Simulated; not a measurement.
# Al: a line through an energy map

One line of a two-coordinate grid on Al (Fm-3m, No. 225; 1 atom in the cell): normal strain along z is varied, at engineering shear strain xz = −4.7 %.

Computed with an electronic-structure code (DFT LDA+D3(BJ), scalar-relativistic, plane waves, PAW, unless a step's input says otherwise).

## 1. The system as given

It takes space group Fm-3m (No. 225, cubic). Conventional cell: a = 3.925 Å, b = 3.925 Å, c = 3.925 Å, α = 90.00°, β = 90.00°, γ = 90.00°. Around Al (site symmetry m-3m) lie 12 Al at 2.78 Å.

Structure file:

```xyz
1
Lattice="0.0000 1.9625 1.9625 1.9625 0.0000 1.9625 1.9625 1.9625 0.0000" Properties=species:S:1:pos:R:3 pbc="T T T"
Al    0.0000    0.0000    0.0000
```

It is the result of an earlier relaxation at this level (volume 15.12 Å³/atom; gap on the mesh: none (metal)).

## 2. Plan of the line

The energy is mapped over two homogeneous strains (x along [1 0 0], y along [0 1 0], z along [0 0 1] of the conventional cell).

First coordinate, engineering shear strain xz: 7 values from −14.0 %. Second coordinate, normal strain along z: 7 values from −7.00 %.

Nothing else is relaxed (symmetry fixes all fractional coordinates). Energies count from the relaxed crystal. Points are written as (first, second).

## 3. Point (−4.7 %, −7.00 %)

input.yaml

```yaml
crystal:
  lattice:
    - [-0.0458234072, 1.962458552, 1.8250864534]
    - [1.9166351448, 0.0, 1.7792630462]
    - [1.962458552, 1.962458552, -0.0458234072]
  atoms:
    - { symbol: Al, position: [0.0, 0.0, 0.0] }
basis:
  ecutwfc: 420
kpoints:
  mp_grid: { grid: [20, 20, 20] }
hamiltonian:
  xc: lda
  pseudopotentials: { kind: paw, paw: { folder: soft_1 } }
  dispersion: d3bj
scf:
  occupations: { method: gaussian, width: 0.15 }
output:
  forces: true
  stress: true
  eigenvalues: true
```

Started as:

```
dft run input.yaml --threads 1 --pin off --max-ram 2048MiB --backend cpu --events-out ev --progress --plain --runs-dir out
```

Output:

```text
Warning: <dir> the record states the generating functional pbe (its physics header spells it `PBE`), which answers neither for hamiltonian.xc's functional nor for the lda family's — results may be inconsistent (PPs are generated against a specific XC)
Warning: the engine holds no damping parameters fitted to this dispersion correction and functional, so the run takes those fitted to pbe (hamiltonian.dispersion, under Limitations)
Warning: RAYON_NUM_THREADS=1 ignored (pool sized by the plan → 1); use --threads N
Engine: dft, aarch64-unknown-linux-gnu
Pseudopotentials: kind: paw
Pseudopotential: Al, paw, valence charge 3, recommended cutoff 420 eV (normal), <dir>
Functional definition: SPW92
  exchange = slater_x
  correlation = pw_c
Crystal: 1 atoms, lattice volume = 14.049 Å³
Basis set: ecut = 420 eV, 279 PW (Γ)
Bands: 6, of which v1, the nominal top of the filled ones, is band 2 counted from 1 (1 counted from 0)
Symmetry: 4 space group operations
Space group: C2/m (ITA 12), of the structure as read, at distance tolerance 2.4e-5 Å
k-points: 2112 of 8000
Non-local potential: Al, projectors of the file, l = 0: 2, l = 1: 2, l = 2: 1
PAW form: soft (Blöchl's): semilocal exchange-correlation on the pseudo side does not see the compensation charge
PAW frozen core: Al, regenerated for the run's functional, and the local potential with it (the file was generated under x = pbe(κ = 0.804, μ = 0.2195149727645171), c = pbe(β = 0.06672455060314922))
PAW one-centre angular grid: Al, 110 points (default); XC on 64 Gauss nodes
Initial density: superposition of atomic densities (chi_scale 0.1, normalization cell)
Initial wavefunctions: pseudopotential atomic-orbital guess
Functional: x = slater, c = lda
SCF iter   1: F=—  HF=-513.267322 eV  |F-HF|=—  |Δ(HF+E_count)|=         —  Δρ=2.45e-2  dr2=7.93e-2  ethr=3.10e-3  ⟨swp⟩=4.5  Hψ=109752  notcnv=0
preconditioner: auto → none  [metal: Δε(μ)=0.008 eV  Ē_g=14.591 eV  σ=0.150 eV  W_gap=0.03  n_scr=0 (ndim 8)  ℏωp=17.2 eV  f_vac=0.000  D(μ)=0.34/eV (n_scr^D=0)]
SCF iter   2: F=—  HF=-513.209541 eV  |F-HF|=—  |Δ(HF+E_count)|=   5.78e-2  Δρ=1.18e-2  dr2=1.84e-2  ethr=2.64e-3  ⟨swp⟩=1.0  Hψ=29578  notcnv=0  defer=2
SCF iter   3: F=—  HF=-513.192382 eV  |F-HF|=—  |Δ(HF+E_count)|=   1.72e-2  Δρ=1.80e-4  dr2=3.46e-6  ethr=6.12e-4  ⟨swp⟩=1.0  Hψ=11789  notcnv=0  defer=6
SCF iter   4: F=—  HF=-513.192380 eV  |F-HF|=—  |Δ(HF+E_count)|=   1.62e-6  Δρ=1.44e-5  dr2=1.60e-8  ethr=3.33e-9  ⟨swp⟩=6.7  Hψ=72688  notcnv=0
SCF iter   5: F=-513.192380 eV  HF=-513.192380 eV  |F-HF|=5.57e-12  |Δ(HF+E_count)|=   6.21e-9  Δρ=5.81e-7  dr2=2.49e-11  ethr=5.34e-10  ⟨swp⟩=1.8  Hψ=33115  notcnv=0
SCF 1 converged in 5 iterations: F = -513.192380 eV  dr2 = 2.49e-11
SCF converged after 5 iterations
Free energy (F): -513.192380 eV
Harris-Foulkes:  -513.192380 eV  (|F-HF|=5.57e-12)
Internal energy: -513.188540 eV  (E = F + TS)
E sigma→0 (E₀):  -513.190460 eV
Entropy (-TS):   -0.003840 eV (-3.840 meV/atom)
Fermi energy:    9.471340 eV
--- Per-component energies (eV) ---
  E_band       = 13.872140
  E_kinetic    = 25.136506
  E_local      = 12.329891  (includes V_loc(G=0)·N_el)
  E_nonlocal   = 11.177750
  E_hartree    = 0.136953
  E_xc         = -38.569999
  E_vxc        = -30.949840  (∫ρ·V_xc dr)
  E_paw        = -445.519471  (= ΣΔE_a)
  E_vpaw       = -4.096069  (= ΣTr[D̂ρ^β])
  E_aug_tail   = -0.000004  (compensation charges beyond the density's cutoff)
  E_ewald      = -77.538158
  E_disp       = -0.397725  (pairwise vdW)
  E_core_change = 0.055717  (= ΣΔE_core)
  E_smearing   = -0.003840  (= −TS)
  E_closure    = -0.000000  (closes the sum)
  Σ components = -513.192380   (vs F -513.192380, Δ=0.00e0)
--- Forces (eV/Å), atoms counted from 1 ---
  atom   1  Al     0.00000000     0.00000000     0.00000000
  max |Σ_I F_I| component: 0.00e0 eV/Å
--- Stress (GPa, compression-positive) ---
        7.122540      -0.000000       3.709870
       -0.000000       6.263872       0.000000
        3.709870       0.000000      13.316826
  P = ⅓ Tr σ = 8.9011 GPa (89.011 kbar)
--- Band table (eV; the first three rows and the last of 2112) ---
  k-point 0: bands = ["-2.7517", "22.1302", "22.5813", "24.0500", "24.6404", "25.3148"]
  k-point 1: bands = ["-2.6786", "21.0378", "22.2609", "23.8673", "25.0577", "26.0511"]
  k-point 2: bands = ["-2.4595", "18.9999", "21.8652", "23.5340", "25.5576", "26.7765"]
  k-point 2111: bands = ["7.0845", "8.8589", "14.1790", "14.8788", "14.8805", "19.2273"]
```

It took 22 s on 1 thread of Arm Neoverse N1, shared host; peak memory 0.5 GiB.

That is 47 meV/atom from the zero.

## 4. Grid point (−4.7 %, −4.67 %)

input.yaml: that of step 3 with these lines changed.

```diff
@@ -2,4 +2,4 @@
   lattice:
-    - [-0.0458234072, 1.962458552, 1.8250864534]
-    - [1.9166351448, 0.0, 1.7792630462]
+    - [-0.0458234072, 1.962458552, 1.8708117376]
+    - [1.9166351448, 0.0, 1.8249883304]
     - [1.962458552, 1.962458552, -0.0458234072]
@@ -21 +21,5 @@
   eigenvalues: true
+  write_density: true
+  write_potential: true
+  elf: true
+  volumetric_format: npy
```

Started as:

```
dft run input.yaml --threads 1 --pin off --max-ram 2048MiB --backend cpu --events-out ev --progress --plain --runs-dir out
```

Output:

```text
[... 28 lines left out ...]
SCF 1 converged in 5 iterations: F = -513.216507 eV  dr2 = 3.49e-11
SCF converged after 5 iterations
Free energy (F): -513.216507 eV
Harris-Foulkes:  -513.216507 eV  (|F-HF|=1.82e-12)
Internal energy: -513.212653 eV  (E = F + TS)
E sigma→0 (E₀):  -513.214580 eV
Entropy (-TS):   -0.003854 eV (-3.854 meV/atom)
Fermi energy:    9.189270 eV
--- Per-component energies (eV) ---
  E_band       = 13.231710
  E_kinetic    = 24.717039
  E_local      = 11.954950  (includes V_loc(G=0)·N_el)
  E_nonlocal   = 11.061067
  E_hartree    = 0.130276
  E_xc         = -38.382033
  E_vxc        = -30.718807  (∫ρ·V_xc dr)
  E_paw        = -445.458485  (= ΣΔE_a)
  E_vpaw       = -4.043087  (= ΣTr[D̂ρ^β])
  E_aug_tail   = -0.000004  (compensation charges beyond the density's cutoff)
  E_ewald      = -76.903559
  E_disp       = -0.387621  (pairwise vdW)
  E_core_change = 0.055717  (= ΣΔE_core)
  E_smearing   = -0.003854  (= −TS)
  E_closure    = -0.000000  (closes the sum)
  Σ components = -513.216507   (vs F -513.216507, Δ=0.00e0)
--- Forces (eV/Å), atoms counted from 1 ---
  atom   1  Al     0.00000000     0.00000000     0.00000000
  max |Σ_I F_I| component: 0.00e0 eV/Å
--- Stress (GPa, compression-positive) ---
        4.577484      -0.000000       3.134272
       -0.000000       3.701861       0.000000
        3.134272       0.000000       8.460935
  P = ⅓ Tr σ = 5.5801 GPa (55.801 kbar)
--- Band table (eV; the first three rows and the last of 2112) ---
  k-point 0: bands = ["-2.8552", "21.6962", "22.2096", "23.4439", "24.0265", "24.6596"]
  k-point 1: bands = ["-2.7833", "20.5932", "21.8708", "23.2699", "24.4617", "25.3785"]
  k-point 2: bands = ["-2.5680", "18.5717", "21.4797", "22.9264", "24.9724", "26.0897"]
  k-point 2111: bands = ["6.5359", "8.2331", "14.0988", "14.7963", "14.7981", "18.9483"]
```

Wall time 33 s (1 thread of Arm Neoverse N1, shared host); peak memory 0.49 GiB.

The maps below are laid out on this run's own conventional cell (a, b, c = 3.743, 3.925, 2.647 Å).

Density in a lattice plane of the grid's cell (edges 3.74 and 3.92 Å, at 0.000 of the third edge), which holds Al.

Ten even steps from '0' (0.05 e/Å³) to '9' (0.24 e/Å³):
```
0014688765444567886410
1236898766555667898632
4568999876666678999865
7889999988777889999988
8899999999888999999998
7788999998878899999887
6667899986545689998766
5566789863212368987665
4456788641000146887654
4456788631000136887654
4456788641000146887654
5566789863212368987665
6667899986545689998766
7788999998878899999887
8899999999888999999998
7889999988777889999988
4568999876666678999865
1236898766555667898632
0014688765444567886410
0013688765444567886310
```
Columns run along the first of these edges and rows up along the second, over one cell in 22 and 20 even steps from the bottom left corner. Atoms in the plane (fractional): Al at (0.00, 0.00), Al at (0.50, 0.50).

ELF in the same plane.

Values, 12 rows by 12 columns:
```
0.09 0.07 0.30 0.54 0.47 0.34 0.29 0.34 0.47 0.54 0.30 0.06
0.19 0.31 0.55 0.62 0.54 0.45 0.40 0.45 0.54 0.62 0.54 0.31
0.47 0.54 0.61 0.64 0.61 0.54 0.47 0.53 0.61 0.64 0.61 0.53
0.40 0.45 0.54 0.62 0.55 0.31 0.19 0.31 0.54 0.62 0.54 0.45
0.29 0.34 0.47 0.54 0.30 0.07 0.09 0.06 0.30 0.54 0.47 0.34
0.24 0.30 0.43 0.47 0.16 0.09 0.86 0.09 0.16 0.47 0.43 0.30
0.29 0.34 0.47 0.54 0.30 0.06 0.09 0.07 0.30 0.54 0.47 0.34
0.40 0.45 0.54 0.62 0.54 0.31 0.19 0.31 0.55 0.62 0.54 0.45
0.47 0.53 0.61 0.64 0.61 0.53 0.47 0.54 0.61 0.64 0.61 0.54
0.19 0.31 0.54 0.62 0.54 0.45 0.40 0.45 0.54 0.62 0.55 0.31
0.09 0.06 0.30 0.54 0.47 0.34 0.29 0.34 0.47 0.54 0.30 0.07
0.86 0.09 0.16 0.47 0.43 0.30 0.24 0.30 0.43 0.47 0.16 0.09
```
Columns run along the first of these edges and rows up along the second, over one cell in 12 and 12 even steps from the bottom left corner. Atoms in the plane (fractional): Al at (0.00, 0.00), Al at (0.50, 0.50).

Both are smooth fields of the valence electrons: close to the nuclei they are not physical.

Maxima of ELF outside the ion cores: 0.69 on the Al–Al line, 1.3 Å from Al.

That is 23 meV/atom from the zero.

## 5. The run at (−4.7 %, −2.33 %)

input.yaml: that of step 4 with these lines changed.

```diff
@@ -2,4 +2,4 @@
   lattice:
-    - [-0.0458234072, 1.962458552, 1.8708117376]
-    - [1.9166351448, 0.0, 1.8249883304]
+    - [-0.0458234072, 1.962458552, 1.9167332677]
+    - [1.9166351448, 0.0, 1.8709098605]
     - [1.962458552, 1.962458552, -0.0458234072]
@@ -21,5 +21 @@
   eigenvalues: true
-  write_density: true
-  write_potential: true
-  elf: true
-  volumetric_format: npy
```

Started as:

```
dft run input.yaml --threads 1 --pin off --max-ram 2048MiB --backend cpu --events-out ev --progress --plain --runs-dir out
```

Output:

```text
[... 28 lines left out ...]
SCF 1 converged in 5 iterations: F = -513.229939 eV  dr2 = 4.60e-11
SCF converged after 5 iterations
Free energy (F): -513.229939 eV
Harris-Foulkes:  -513.229939 eV  (|F-HF|=9.09e-12)
Internal energy: -513.225833 eV  (E = F + TS)
E sigma→0 (E₀):  -513.227886 eV
Entropy (-TS):   -0.004106 eV (-4.106 meV/atom)
Fermi energy:    8.934159 eV
--- Per-component energies (eV) ---
  E_band       = 12.620574
  E_kinetic    = 24.316753
  E_local      = 11.586371  (includes V_loc(G=0)·N_el)
  E_nonlocal   = 10.958528
  E_hartree    = 0.124075
  E_xc         = -38.200288
  E_vxc        = -30.494581  (∫ρ·V_xc dr)
  E_paw        = -445.402620  (= ΣΔE_a)
  E_vpaw       = -3.994643  (= ΣTr[D̂ρ^β])
  E_aug_tail   = -0.000004  (compensation charges beyond the density's cutoff)
  E_ewald      = -76.286406
  E_disp       = -0.377959  (pairwise vdW)
  E_core_change = 0.055717  (= ΣΔE_core)
  E_smearing   = -0.004106  (= −TS)
  E_closure    = -0.000000  (closes the sum)
  Σ components = -513.229939   (vs F -513.229939, Δ=0.00e0)
--- Forces (eV/Å), atoms counted from 1 ---
  atom   1  Al     0.00000000     0.00000000    -0.00000000
  max |Σ_I F_I| component: 1.23e-32 eV/Å
--- Stress (GPa, compression-positive) ---
        2.655772      -0.000000       2.722902
       -0.000000       1.730428      -0.000000
        2.722902      -0.000000       3.721288
  P = ⅓ Tr σ = 2.7025 GPa (27.025 kbar)
--- Band table (eV; the first three rows and the last of 2112) ---
  k-point 0: bands = ["-2.9533", "21.2770", "21.8695", "22.8940", "23.4478", "24.0365"]
  k-point 1: bands = ["-2.8826", "20.1706", "21.5053", "22.7197", "23.9003", "24.7432"]
  k-point 2: bands = ["-2.6707", "18.1686", "21.1140", "22.3602", "24.4212", "25.4313"]
  k-point 2111: bands = ["6.0318", "7.6238", "14.0214", "14.7179", "14.7196", "18.6990"]
```

Run time: 23 s. Hardware: 1 thread of Arm Neoverse N1, shared host; peak memory 0.51 GiB.

Energy on the map's scale: 10 meV/atom.

## 6. Grid point (−4.7 %, 0.00 %)

input.yaml: that of step 5 with these lines changed.

```diff
@@ -2,4 +2,4 @@
   lattice:
-    - [-0.0458234072, 1.962458552, 1.9167332677]
-    - [1.9166351448, 0.0, 1.8709098605]
+    - [-0.0458234072, 1.962458552, 1.962458552]
+    - [1.9166351448, 0.0, 1.9166351448]
     - [1.962458552, 1.962458552, -0.0458234072]
```

Started as:

```
dft run input.yaml --threads 1 --pin off --max-ram 2048MiB --backend cpu --events-out ev --progress --plain --runs-dir out
```

Output:

```text
[... 28 lines left out ...]
SCF 1 converged in 5 iterations: F = -513.234710 eV  dr2 = 5.63e-11
SCF converged after 5 iterations
Free energy (F): -513.234710 eV
Harris-Foulkes:  -513.234710 eV  (|F-HF|=2.05e-11)
Internal energy: -513.230222 eV  (E = F + TS)
E sigma→0 (E₀):  -513.232466 eV
Entropy (-TS):   -0.004488 eV (-4.488 meV/atom)
Fermi energy:    8.678291 eV
--- Per-component energies (eV) ---
  E_band       = 12.039637
  E_kinetic    = 23.932958
  E_local      = 11.224817  (includes V_loc(G=0)·N_el)
  E_nonlocal   = 10.876586
  E_hartree    = 0.117758
  E_xc         = -38.026218
  E_vxc        = -30.278454  (∫ρ·V_xc dr)
  E_paw        = -445.352630  (= ΣΔE_a)
  E_vpaw       = -3.951783  (= ΣTr[D̂ρ^β])
  E_aug_tail   = -0.000004  (compensation charges beyond the density's cutoff)
  E_ewald      = -75.690417
  E_disp       = -0.368787  (pairwise vdW)
  E_core_change = 0.055717  (= ΣΔE_core)
  E_smearing   = -0.004488  (= −TS)
  E_closure    = -0.000000  (closes the sum)
  Σ components = -513.234710   (vs F -513.234710, Δ=0.00e0)
--- Forces (eV/Å), atoms counted from 1 ---
  atom   1  Al    -0.00000000     0.00000000     0.00000000
  max |Σ_I F_I| component: 4.93e-32 eV/Å
--- Stress (GPa, compression-positive) ---
        0.664720      -0.000000       2.154044
       -0.000000      -0.439672      -0.000000
        2.154044      -0.000000       0.664720
  P = ⅓ Tr σ = 0.2966 GPa (2.966 kbar)
--- Band table (eV; the first three rows and the last of 1166) ---
  k-point 0: bands = ["-3.0458", "20.8698", "21.5595", "22.4043", "22.9038", "23.4490"]
  k-point 1: bands = ["-2.9762", "19.7694", "21.1619", "22.2198", "23.3733", "24.1486"]
  k-point 2: bands = ["-2.7675", "17.7905", "20.7654", "21.8395", "23.9051", "24.8122"]
  k-point 1165: bands = ["5.5632", "7.0179", "13.7643", "13.8264", "15.5563", "18.6189"]
```

Run time: 11 s. Hardware: 1 thread of Arm Neoverse N1, shared host; peak memory 0.39 GiB.

That is 4.9 meV/atom from the zero.

## 7. Point (−4.7 %, 2.33 %)

input.yaml: that of step 6 with these lines changed.

```diff
@@ -2,4 +2,4 @@
   lattice:
-    - [-0.0458234072, 1.962458552, 1.962458552]
-    - [1.9166351448, 0.0, 1.9166351448]
+    - [-0.0458234072, 1.962458552, 2.0081838363]
+    - [1.9166351448, 0.0, 1.9623604291]
     - [1.962458552, 1.962458552, -0.0458234072]
```

Started as:

```
dft run input.yaml --threads 1 --pin off --max-ram 2048MiB --backend cpu --events-out ev --progress --plain --runs-dir out
```

Output:

```text
Warning: <dir> the record states the generating functional pbe (its physics header spells it `PBE`), which answers neither for hamiltonian.xc's functional nor for the lda family's — results may be inconsistent (PPs are generated against a specific XC)
Warning: the engine holds no damping parameters fitted to this dispersion correction and functional, so the run takes those fitted to pbe (hamiltonian.dispersion, under Limitations)
Warning: RAYON_NUM_THREADS=1 ignored (pool sized by the plan → 1); use --threads N
[... 6 set-up lines as earlier in the session ...]
Crystal: 1 atoms, lattice volume = 15.460 Å³
Basis set: ecut = 420 eV, 303 PW (Γ)
Bands: 6, of which v1, the nominal top of the filled ones, is band 2 counted from 1 (1 counted from 0)
[... 1 set-up line as earlier in the session ...]
Space group: C2/m (ITA 12), of the structure as read, at distance tolerance 2.5e-5 Å
k-points: 2112 of 8000
[... 7 set-up lines as earlier in the session ...]
SCF iter   1: F=—  HF=-513.291911 eV  |F-HF|=—  |Δ(HF+E_count)|=         —  Δρ=2.20e-2  dr2=7.54e-2  ethr=3.10e-3  ⟨swp⟩=4.4  Hψ=107708  notcnv=0
preconditioner: auto → none  [metal: Δε(μ)=0.001 eV  Ē_g=13.693 eV  σ=0.150 eV  W_gap=0.00  n_scr=0 (ndim 8)  ℏωp=16.4 eV  f_vac=0.000  D(μ)=0.37/eV (n_scr^D=0)]
SCF iter   2: F=—  HF=-513.246506 eV  |F-HF|=—  |Δ(HF+E_count)|=   4.54e-2  Δρ=1.05e-2  dr2=1.71e-2  ethr=2.51e-3  ⟨swp⟩=1.0  Hψ=29568  notcnv=0  defer=1
SCF iter   3: F=—  HF=-513.233042 eV  |F-HF|=—  |Δ(HF+E_count)|=   1.35e-2  Δρ=1.68e-4  dr2=3.73e-6  ethr=5.69e-4  ⟨swp⟩=1.0  Hψ=11798  notcnv=0  defer=1
SCF iter   4: F=—  HF=-513.233041 eV  |F-HF|=—  |Δ(HF+E_count)|=   6.81e-7  Δρ=1.30e-5  dr2=1.40e-8  ethr=3.33e-9  ⟨swp⟩=6.9  Hψ=73729  notcnv=0
SCF iter   5: F=-513.233041 eV  HF=-513.233041 eV  |F-HF|=2.14e-11  |Δ(HF+E_count)|=   1.17e-8  Δρ=7.37e-7  dr2=6.62e-11  ethr=4.66e-10  ⟨swp⟩=1.1  Hψ=33217  notcnv=0
SCF 1 converged in 5 iterations: F = -513.233041 eV  dr2 = 6.62e-11
SCF converged after 5 iterations
Free energy (F): -513.233041 eV
Harris-Foulkes:  -513.233041 eV  (|F-HF|=2.14e-11)
Internal energy: -513.228807 eV  (E = F + TS)
E sigma→0 (E₀):  -513.230924 eV
Entropy (-TS):   -0.004234 eV (-4.234 meV/atom)
Fermi energy:    8.427740 eV
--- Per-component energies (eV) ---
  E_band       = 11.482383
  E_kinetic    = 23.565261
  E_local      = 10.866652  (includes V_loc(G=0)·N_el)
  E_nonlocal   = 10.810101
  E_hartree    = 0.112012
  E_xc         = -37.859018
  E_vxc        = -30.069872  (∫ρ·V_xc dr)
  E_paw        = -445.308044  (= ΣΔE_a)
  E_vpaw       = -3.913781  (= ΣTr[D̂ρ^β])
  E_aug_tail   = -0.000004  (compensation charges beyond the density's cutoff)
  E_ewald      = -75.111449
  E_disp       = -0.360034  (pairwise vdW)
  E_core_change = 0.055717  (= ΣΔE_core)
  E_smearing   = -0.004234  (= −TS)
  E_closure    = -0.000000  (closes the sum)
  Σ components = -513.233041   (vs F -513.233041, Δ=0.00e0)
--- Forces (eV/Å), atoms counted from 1 ---
  atom   1  Al    -0.00000000     0.00000000     0.00000000
  max |Σ_I F_I| component: 6.16e-33 eV/Å
--- Stress (GPa, compression-positive) ---
       -0.961792       0.000000       1.749319
        0.000000      -1.951646       0.000000
        1.749319       0.000000      -2.307731
  P = ⅓ Tr σ = -1.7404 GPa (-17.404 kbar)
--- Band table (eV; the first three rows and the last of 2112) ---
  k-point 0: bands = ["-3.1334", "20.4685", "21.2753", "21.9710", "22.3879", "22.8923"]
  k-point 1: bands = ["-3.0648", "19.3844", "20.8348", "21.7660", "22.8749", "23.5893"]
  k-point 2: bands = ["-2.8590", "17.4331", "20.4271", "21.3619", "23.4179", "24.2280"]
  k-point 2111: bands = ["5.1477", "6.4741", "13.8757", "14.5731", "14.5751", "18.2742"]
```

Run time: 23 s. Hardware: 1 thread of Arm Neoverse N1, shared host; peak memory 0.52 GiB.

Energy on the map's scale: 7 meV/atom.

(Continued in part 2 of 2.)
